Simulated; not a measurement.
# BGeN+ (doublet): one geometry, many settings

What do other methods and options give for BGeN+ (doublet) at this geometry, and how long do they take?

The runs use an electronic-structure code, Gaussian basis; the settings change from run to run.

29 further runs of the same task are left out: 8 for a known fault of the program, 9 that didn't finish, 12 set aside as unsound or not needed. Runs told in other sessions of the task aren't counted.

**1. The system**

The geometry is a PBE0/def2-TZVP stationary point (not a proven minimum) of the parent state, kept for this charge and spin. No spin-orbit coupling is included. The filled d shell of Ge may be among the frozen orbitals whatever the setting's name suggests.

3 atoms, charge 1, spin multiplicity 2.

Atoms are counted from 1 here; the program's logs count them from 0.

Bond lengths: B1–N2 1.267 Å, N2–Ge3 1.800 Å. Angles: B1–N2–Ge3 180.0°.

**2. MRCISD+Q(1,3)/6-31G**

in.yaml

```yaml
crystal:
  periodic: [false, false, false]
  atoms:
    - {symbol: B, position_ang: [0.000000, 0.000000, -1.444600]}
    - {symbol: N, position_ang: [0.000000, 0.000000, -0.177700]}
    - {symbol: Ge, position_ang: [0.000000, 0.000000, 1.622300]}
basis:
  gaussian: {orbitals: 6-31G}
total_charge: 1
magnetization: {spin_polarized: false, initial_magnetization: 1}
correlation: {method: fic_mrcisd_q, electrons: outside_noble_gas, active_space: {window: {electrons: 1, orbitals: 3}}}
```

Command:

```console
$ dft run in.yaml --threads 1 --pin off --events-out ev --progress --plain --max-ram 2393MiB
```

Output:

```text
Functional definition: HF
  name "HF"
  cite "Fock, Z. Phys. 61, 126 (1930) doi:10.1007/BF01340294"
  parent pbe
  exchange = exact_x
  correlation = 0
509 factors; integrals over basis functions are off by at most 4.8e-4 eV
mean field evaluation 1: about -58598.0378 eV, gradient 6.6e1 eV
mean field evaluation 2: about -58598.1275 eV, gradient 6.5e1 eV
mean field evaluation 4: about -58609.0368 eV, gradient 6.0e0 eV
mean field evaluation 8: about -58609.2546 eV, gradient 5.0e-1 eV
mean field evaluation 16: about -58601.3640 eV, gradient 3.8e1 eV
mean field evaluation 32: about -58602.5311 eV, gradient 1.8e1 eV
mean field -58609.25565241 eV, -2153.8504184457 hartree, gradient 4.5e-6 eV, S^2 0.750000; 0 other end points of the search recorded, 0 dependent functions left out
reference -58609.25565241 eV, -2153.8504184457 hartree; 22, 21 occupied and 25, 26 virtual orbitals, 509 factors
state -58609.25565241 eV, -2153.8504184457 hartree
contracted CI cycle   1: correlation 0.00000000 eV, 0.0000000000 hartree, residual 1.80e1 eV
contracted CI cycle   2: correlation -4.47395351 eV, -0.1644147588 hartree, residual 3.50e0 eV
contracted CI cycle   3: correlation -4.77363195 eV, -0.1754277385 hartree, residual 1.15e0 eV
contracted CI cycle   4: correlation -4.79872488 eV, -0.1763498868 hartree, residual 3.25e-1 eV
contracted CI cycle   5: correlation -4.80093509 eV, -0.1764311105 hartree, residual 9.65e-2 eV
contracted CI cycle   6: correlation -4.80114623 eV, -0.1764388696 hartree, residual 2.77e-2 eV
contracted CI cycle   7: correlation -4.80116698 eV, -0.1764396321 hartree, residual 1.11e-2 eV
contracted CI cycle   8: correlation -4.80116968 eV, -0.1764397313 hartree, residual 3.69e-3 eV
contracted CI cycle   9: correlation -4.80117005 eV, -0.1764397451 hartree, residual 1.37e-3 eV
state -58609.25565241 eV, -2153.8504184457 hartree; corrected -58614.55548279 eV, -2154.0451836199 hartree
WARN: 2 active orbitals are nearly empty or full. The corrections depend on them more than the energy does, and are more stable in an active space without them
Total energy: -58614.55548279 eV, -2154.0451836199 hartree
```

It took 3.2 s on 1 thread of Arm Neoverse N1, shared host.

From the report: 1 determinant; active occupations 1.00, 0.00, 0.00. The report marks this result as in doubt.

**3. BCCD on ROHF/cc-pVDZ**

in.yaml

```yaml
crystal:
  periodic: [false, false, false]
  atoms:
    - {symbol: B, position_ang: [0.000000, 0.000000, -1.444600]}
    - {symbol: N, position_ang: [0.000000, 0.000000, -0.177700]}
    - {symbol: Ge, position_ang: [0.000000, 0.000000, 1.622300]}
basis:
  gaussian: {orbitals: cc-pVDZ}
total_charge: 1
magnetization: {spin_polarized: false, initial_magnetization: 1}
correlation: {method: bccd, electrons: valence}
scf: {lower_state_search: off}
output: {forces: true}
```

The command is unchanged.

Output:

```text
Functional definition: HF
  name "HF"
  cite "Fock, Z. Phys. 61, 126 (1930) doi:10.1007/BF01340294"
  parent pbe
  exchange = exact_x
  correlation = 0
these checks for a lower state are left out or cut short: starts, cluster_reference, orbital_swaps, neighbouring_geometries, increment
598 factors; integrals over basis functions are off by at most 1.2e-3 eV
mean field evaluation 1: about -58606.7812 eV, gradient 6.6e1 eV
mean field evaluation 2: about -58606.8727 eV, gradient 6.5e1 eV
mean field evaluation 4: about -58617.8733 eV, gradient 6.3e0 eV
mean field evaluation 8: about -58618.1287 eV, gradient 3.0e-1 eV
mean field evaluation 16: about -58618.1294 eV, gradient 7.6e-7 eV
mean field -58618.12935798 eV, -2154.1765211107 hartree, gradient 7.6e-7 eV, S^2 0.750000; 0 other end points of the search recorded, 0 dependent functions left out
11 core orbitals not correlated: weight in the atoms' cores, before any rotation towards them, 1.000 or more for the frozen orbitals, at most 0.000 for the correlated occupied ones
reference -58618.12935798 eV, -2154.1765211107 hartree; 11, 10 occupied and 33, 34 virtual orbitals, 598 factors
second order -7.45291782 eV of doubles, -0.02290482 eV of singles
cycle   1  -7.52578377 eV  change   -4.9e-2 eV  update   1.0e-1
cycle   2  -7.80548077 eV  change   -2.8e-1 eV  update   3.9e-2
cycle   3  -7.90289590 eV  change   -9.7e-2 eV  update   2.3e-2
cycle   4  -7.89932392 eV  change    3.6e-3 eV  update   7.6e-3
cycle   5  -7.89696293 eV  change    2.4e-3 eV  update   3.4e-3
cycle   6  -7.89750822 eV  change   -5.5e-4 eV  update   1.3e-3
cycle   7  -7.89746115 eV  change    4.7e-5 eV  update   5.0e-4
cycle   8  -7.89742871 eV  change    3.2e-5 eV  update   1.9e-4
cycle   9  -7.89746134 eV  change   -3.3e-5 eV  update   8.8e-5
cycle  10  -7.89746397 eV  change   -2.6e-6 eV  update   4.0e-5
cycle  11  -7.89747394 eV  change   -1.0e-5 eV  update   1.9e-5
cycle  12  -7.89747645 eV  change   -2.5e-6 eV  update   6.8e-6
cycle  13  -7.89747448 eV  change    2.0e-6 eV  update   2.9e-6
cycle  14  -7.89747673 eV  change   -2.3e-6 eV  update   1.3e-6
the calculation of the forces begins
Total energy: -58626.02683471 eV, -2154.4667480274 hartree
Atom 0 at     0.000000     0.000000    -1.444600 Å, force    -0.000000    -0.000000    -2.035159 eV/Å
Atom 1 at     0.000000     0.000000    -0.177700 Å, force    -0.000000     0.000000     3.430471 eV/Å
Atom 2 at     0.000000     0.000000     1.622300 Å, force     0.000000    -0.000000    -1.395312 eV/Å
Dipole moment:     0.000000     0.000000    -0.151615 e Å
Checks for a lower state left out: starts, cluster_reference, orbital_swaps, neighbouring_geometries, increment
```

It took 18 s on 1 thread of Arm Neoverse N1, shared host.

From the report: correlation -7.8975 eV; largest double amplitude 0.06.

**4. BCCD(T) on UHF/cc-pVDZ**

in.yaml, as its differences from that of step 3:

```diff
@@ -9,5 +9,4 @@
 total_charge: 1
-magnetization: {spin_polarized: false, initial_magnetization: 1}
-correlation: {method: bccd, electrons: valence}
-scf: {lower_state_search: off}
-output: {forces: true}
+magnetization: {spin_polarized: true, initial_magnetization: 1}
+correlation: {method: bccd_t, electrons: outside_noble_gas}
+scf: {lower_state_search: light}
```

The command is unchanged.

Output:

```text
Functional definition: HF
  name "HF"
  cite "Fock, Z. Phys. 61, 126 (1930) doi:10.1007/BF01340294"
  parent pbe
  exchange = exact_x
  correlation = 0
598 factors; integrals over basis functions are off by at most 1.2e-3 eV
mean field evaluation 1: about -58606.7174 eV, gradient 4.8e1 eV
mean field evaluation 2: about -58606.8094 eV, gradient 4.8e1 eV
mean field evaluation 4: about -58617.8379 eV, gradient 4.5e0 eV
mean field evaluation 8: about -58618.1846 eV, gradient 4.2e-1 eV
mean field evaluation 16: about -58618.1919 eV, gradient 9.3e-6 eV
mean field evaluation 32: about -58614.5902 eV, gradient 5.2e-1 eV
mean field evaluation 64: about -58610.4058 eV, gradient 2.6e1 eV
mean field evaluation 96: about -58614.4192 eV, gradient 2.7e0 eV
mean field evaluation 128: about -58602.5955 eV, gradient 1.7e1 eV
mean field evaluation 160: about -58614.5331 eV, gradient 5.3e-1 eV
mean field evaluation 192: about -58614.6786 eV, gradient 1.1e0 eV
mean field evaluation 224: about -58614.6519 eV, gradient 8.1e-4 eV
mean field evaluation 256: about -58616.1985 eV, gradient 3.6e0 eV
mean field evaluation 288: about -58608.0721 eV, gradient 1.4e1 eV
mean field evaluation 320: about -58614.7398 eV, gradient 5.7e-1 eV
mean field evaluation 352: about -58613.3104 eV, gradient 1.4e1 eV
mean field evaluation 384: about -58614.5766 eV, gradient 1.4e-2 eV
mean field evaluation 416: about -58615.3207 eV, gradient 5.0e0 eV
mean field evaluation 448: about -58614.5388 eV, gradient 6.1e-4 eV
mean field evaluation 480: about -58614.4675 eV, gradient 1.6e-2 eV
mean field evaluation 512: about -58612.0287 eV, gradient 6.3e0 eV
mean field evaluation 544: about -58609.6351 eV, gradient 3.0e-3 eV
mean field evaluation 576: about -58610.0172 eV, gradient 5.3e-2 eV
mean field evaluation 608: about -58607.9563 eV, gradient 7.2e-2 eV
mean field evaluation 640: about -58607.9562 eV, gradient 7.4e-3 eV
mean field evaluation 672: about -58607.5783 eV, gradient 9.5e-3 eV
mean field -58618.19190943 eV, -2154.1788198339 hartree, gradient 9.3e-6 eV, S^2 0.774024; 4 other end points of the search recorded, 0 dependent functions left out
determinant -58618.19190943 eV, -2154.1788198339 hartree, with singles and doubles -58625.62097062 eV, -2154.4518327972 hartree
determinant -58614.71758339 eV, -2154.0511407072 hartree, with singles and doubles -58621.04295084 eV, -2154.2835936735 hartree
determinant -58614.59842372 eV, -2154.0467616701 hartree, with singles and doubles -58621.51931782 eV, -2154.3010998370 hartree
16 core orbitals not correlated: weight in the atoms' cores, before any rotation towards them, 0.998 or more for the frozen orbitals, at most 0.001 for the correlated occupied ones
reference -58618.19190943 eV, -2154.1788198339 hartree; 6, 5 occupied and 33, 34 virtual orbitals, 598 factors
second order -6.99874025 eV of doubles, -0.00000000 eV of singles
cycle   1  -7.39723193 eV  change    3.2e-2 eV  update   1.2e-2
cycle   2  -7.40393350 eV  change   -6.7e-3 eV  update   4.9e-3
cycle   3  -7.40530591 eV  change   -1.4e-3 eV  update   1.9e-3
cycle   4  -7.40336739 eV  change    1.9e-3 eV  update   9.7e-4
cycle   5  -7.40411547 eV  change   -7.5e-4 eV  update   5.2e-4
cycle   6  -7.40442479 eV  change   -3.1e-4 eV  update   1.8e-4
cycle   7  -7.40447362 eV  change   -4.9e-5 eV  update   7.7e-5
cycle   8  -7.40449310 eV  change   -1.9e-5 eV  update   3.8e-5
cycle   9  -7.40449784 eV  change   -4.7e-6 eV  update   1.7e-5
cycle  10  -7.40449395 eV  change    3.9e-6 eV  update   6.2e-6
perturbative correction -0.38748234 eV, -0.0142397132 hartree
Total energy: -58625.98388571 eV, -2154.4651696807 hartree
```

Run time: 16 s. Hardware: 1 thread of Arm Neoverse N1, shared host.

From the report: ⟨S²⟩ of the determinant 0.774 (pure doublet: 0.75); correlation -7.7920 eV; largest double amplitude 0.06.

**5. CASSCF(3,2)/cc-pVDZ**

in.yaml, as its differences from that of step 4:

```diff
@@ -9,4 +9,3 @@
 total_charge: 1
-magnetization: {spin_polarized: true, initial_magnetization: 1}
-correlation: {method: bccd_t, electrons: outside_noble_gas}
-scf: {lower_state_search: light}
+magnetization: {spin_polarized: false, initial_magnetization: 1}
+correlation: {active_space: {window: {electrons: 3, orbitals: 2}}}
```

Launched as before.

Output:

```text
Functional definition: HF
  name "HF"
  cite "Fock, Z. Phys. 61, 126 (1930) doi:10.1007/BF01340294"
  parent pbe
  exchange = exact_x
  correlation = 0
598 factors; integrals over basis functions are off by at most 1.2e-3 eV
mean field evaluation 1: about -58606.7812 eV, gradient 6.6e1 eV
mean field evaluation 2: about -58606.8727 eV, gradient 6.5e1 eV
mean field evaluation 4: about -58617.8733 eV, gradient 6.3e0 eV
mean field evaluation 8: about -58618.1287 eV, gradient 3.0e-1 eV
mean field evaluation 16: about -58611.2694 eV, gradient 3.0e1 eV
mean field evaluation 32: about -58617.4869 eV, gradient 1.1e1 eV
mean field evaluation 64: about -58618.1293 eV, gradient 1.1e-1 eV
mean field -58618.12935798 eV, -2154.1765211107 hartree, gradient 7.8e-7 eV, S^2 0.750000; 3 other end points of the search recorded, 0 dependent functions left out
reference -58618.12935798 eV, -2154.1765211107 hartree; 22, 21 occupied and 33, 34 virtual orbitals, 598 factors
state -58618.12935798 eV, -2154.1765211107 hartree
Total energy: -58618.12935798 eV, -2154.1765211107 hartree
```

Run time: 11 s. Hardware: 1 thread of Arm Neoverse N1, shared host.

From the report: 2 determinants; active occupations 2.00, 1.00. With so small a space the active step adds no correlation: the energy is the mean field's.

**6. CCSDT on UHF/6-31G**

in.yaml

```yaml
crystal:
  periodic: [false, false, false]
  atoms:
    - {symbol: B, position_ang: [0.000000, 0.000000, -1.444600]}
    - {symbol: N, position_ang: [0.000000, 0.000000, -0.177700]}
    - {symbol: Ge, position_ang: [0.000000, 0.000000, 1.622300]}
basis:
  gaussian: {orbitals: 6-31G}
total_charge: 1
magnetization: {spin_polarized: true, initial_magnetization: 1}
correlation: {method: ccsdt, electrons: outside_noble_gas}
output: {forces: true}
```

Same command.

Output:

```text
Functional definition: HF
  name "HF"
  cite "Fock, Z. Phys. 61, 126 (1930) doi:10.1007/BF01340294"
  parent pbe
  exchange = exact_x
  correlation = 0
846 factors; integrals over basis functions are off by at most 1.0e-7 eV
mean field evaluation 1: about -58597.9345 eV, gradient 4.8e1 eV
mean field evaluation 2: about -58598.0780 eV, gradient 4.8e1 eV
mean field evaluation 4: about -58609.0052 eV, gradient 4.3e0 eV
mean field evaluation 8: about -58609.3170 eV, gradient 5.7e-1 eV
mean field evaluation 16: about -58609.3267 eV, gradient 2.3e-6 eV
mean field evaluation 32: about -58605.1167 eV, gradient 6.4e0 eV
mean field evaluation 64: about -58605.6932 eV, gradient 4.3e-1 eV
mean field evaluation 96: about -58605.8646 eV, gradient 4.6e0 eV
mean field evaluation 128: about -58604.8070 eV, gradient 6.4e0 eV
mean field evaluation 160: about -58605.4298 eV, gradient 6.5e-1 eV
mean field evaluation 192: about -58605.4899 eV, gradient 3.7e-4 eV
mean field evaluation 224: about -58597.4544 eV, gradient 1.6e1 eV
mean field evaluation 256: about -58597.8664 eV, gradient 9.6e0 eV
mean field evaluation 288: about -58605.6745 eV, gradient 9.0e-4 eV
mean field evaluation 320: about -58604.1960 eV, gradient 1.5e1 eV
mean field evaluation 352: about -58607.3623 eV, gradient 4.1e0 eV
mean field evaluation 384: about -58605.3542 eV, gradient 7.5e-1 eV
mean field evaluation 416: about -58605.4365 eV, gradient 5.2e-2 eV
mean field evaluation 448: about -58600.7897 eV, gradient 9.0e0 eV
mean field evaluation 480: about -58600.5638 eV, gradient 1.1e0 eV
mean field evaluation 512: about -58598.7355 eV, gradient 2.5e-3 eV
mean field evaluation 544: about -58598.4042 eV, gradient 6.4e-4 eV
mean field -58609.32665210 eV, -2153.8530276364 hartree, gradient 9.2e-6 eV, S^2 0.778320; 3 other end points of the search recorded, 0 dependent functions left out
determinant -58609.32665210 eV, -2153.8530276364 hartree, with singles and doubles -58614.47207365 eV, -2154.0421183905 hartree
determinant -58605.69606279 eV, -2153.7196059400 hartree, with singles and doubles -58610.46723577 eV, -2153.8949433130 hartree
16 core orbitals not correlated: weight in the atoms' cores, before any rotation towards them, 0.995 or more for the frozen orbitals, at most 0.002 for the correlated occupied ones
reference -58609.32665210 eV, -2153.8530276364 hartree; 6, 5 occupied and 25, 26 virtual orbitals, 846 factors
second order -4.82289137 eV of doubles, -0.00000000 eV of singles
cycle   1  -4.77313910 eV  change    5.0e-2 eV  update   1.1e-1
cycle   2  -5.13138680 eV  change   -3.6e-1 eV  update   6.5e-2
cycle   3  -5.38371205 eV  change   -2.5e-1 eV  update   3.1e-2
cycle   4  -5.41086026 eV  change   -2.7e-2 eV  update   1.4e-2
cycle   5  -5.41007092 eV  change    7.9e-4 eV  update   8.2e-3
cycle   6  -5.42088618 eV  change   -1.1e-2 eV  update   4.6e-3
cycle   7  -5.42584357 eV  change   -5.0e-3 eV  update   2.3e-3
cycle   8  -5.42625248 eV  change   -4.1e-4 eV  update   1.1e-3
cycle   9  -5.42614422 eV  change    1.1e-4 eV  update   6.8e-4
cycle  10  -5.42618776 eV  change   -4.4e-5 eV  update   3.6e-4
cycle  11  -5.42633196 eV  change   -1.4e-4 eV  update   2.0e-4
cycle  12  -5.42639759 eV  change   -6.6e-5 eV  update   1.2e-4
cycle  13  -5.42642128 eV  change   -2.4e-5 eV  update   5.2e-5
cycle  14  -5.42642115 eV  change    1.3e-7 eV  update   2.4e-5
cycle  15  -5.42639529 eV  change    2.6e-5 eV  update   1.1e-5
cycle  16  -5.42639368 eV  change    1.6e-6 eV  update   5.1e-6
cycle  17  -5.42639157 eV  change    2.1e-6 eV  update   2.7e-6
cycle  18  -5.42639288 eV  change   -1.3e-6 eV  update   1.4e-6
cycle  19  -5.42639419 eV  change   -1.3e-6 eV  update   9.3e-7
cycle  20  -5.42639503 eV  change   -8.5e-7 eV  update   5.2e-7
cycle  21  -5.42639522 eV  change   -1.9e-7 eV  update   3.5e-7
the calculation of the forces begins
Total energy: -58614.75304732 eV, -2154.0524439826 hartree
Atom 0 at     0.000000     0.000000    -1.444600 Å, force    -0.000000    -0.000000    -2.887027 eV/Å
Atom 1 at     0.000000     0.000000    -0.177700 Å, force     0.000000     0.000000     3.485544 eV/Å
Atom 2 at     0.000000     0.000000     1.622300 Å, force     0.000000     0.000000    -0.598518 eV/Å
Dipole moment:     0.000000    -0.000000    -0.128717 e Å
```

Wall time 1.8 min (1 thread of Arm Neoverse N1, shared host); peak memory 0.67 GiB.

From the report: ⟨S²⟩ of the determinant 0.778 (pure doublet: 0.75); correlation -5.4264 eV; T1 0.024; largest double amplitude 0.06.

**7. All runs side by side**

Where basis and cores are those of an earlier UCCSDT(Q)/cc-pVDZ run (-58626.0404 eV), and the records show the same count of frozen orbitals and kind of state, the miss against it is given; a blank cell means that this couldn't be shown. † marks a result that the program doubts.

```
                 level         correlated  functions  energy (eV)  from UCCSDT(Q) (meV)     time
 MRCISD+Q(1,3)/6-31G †  outside noble gas         47  -58614.5555                          3.2 s
  BCCD on ROHF/cc-pVDZ            valence         55  -58626.0268                           18 s
BCCD(T) on UHF/cc-pVDZ  outside noble gas         55  -58625.9839                  56.5     16 s
   CASSCF(3,2)/cc-pVDZ                            55  -58618.1294                7911.0     11 s
    CCSDT on UHF/6-31G  outside noble gas         47  -58614.7530                        1.8 min
```

**8. Outcome**

| quantity | value |
| --- | --- |
| runs | 5 |
| quickest | MRCISD+Q(1,3)/6-31G †, 3.2 s |
| slowest | CCSDT on UHF/6-31G, 1.8 min |

Total energies in different bases, with other cores or another treatment of relativity can't be set against each other. «valence» and «outside noble gas» are the program's key words; the logs give how many orbitals each freezes, and for Ga to Kr the 3d shell needn't follow the word's plain sense. CCSDT on UHF/6-31G took 33 times as long as MRCISD+Q(1,3)/6-31G †; the jobs differ in more than the method. Hartree-Fock, CASSCF and CASCI lack dynamic correlation by design.
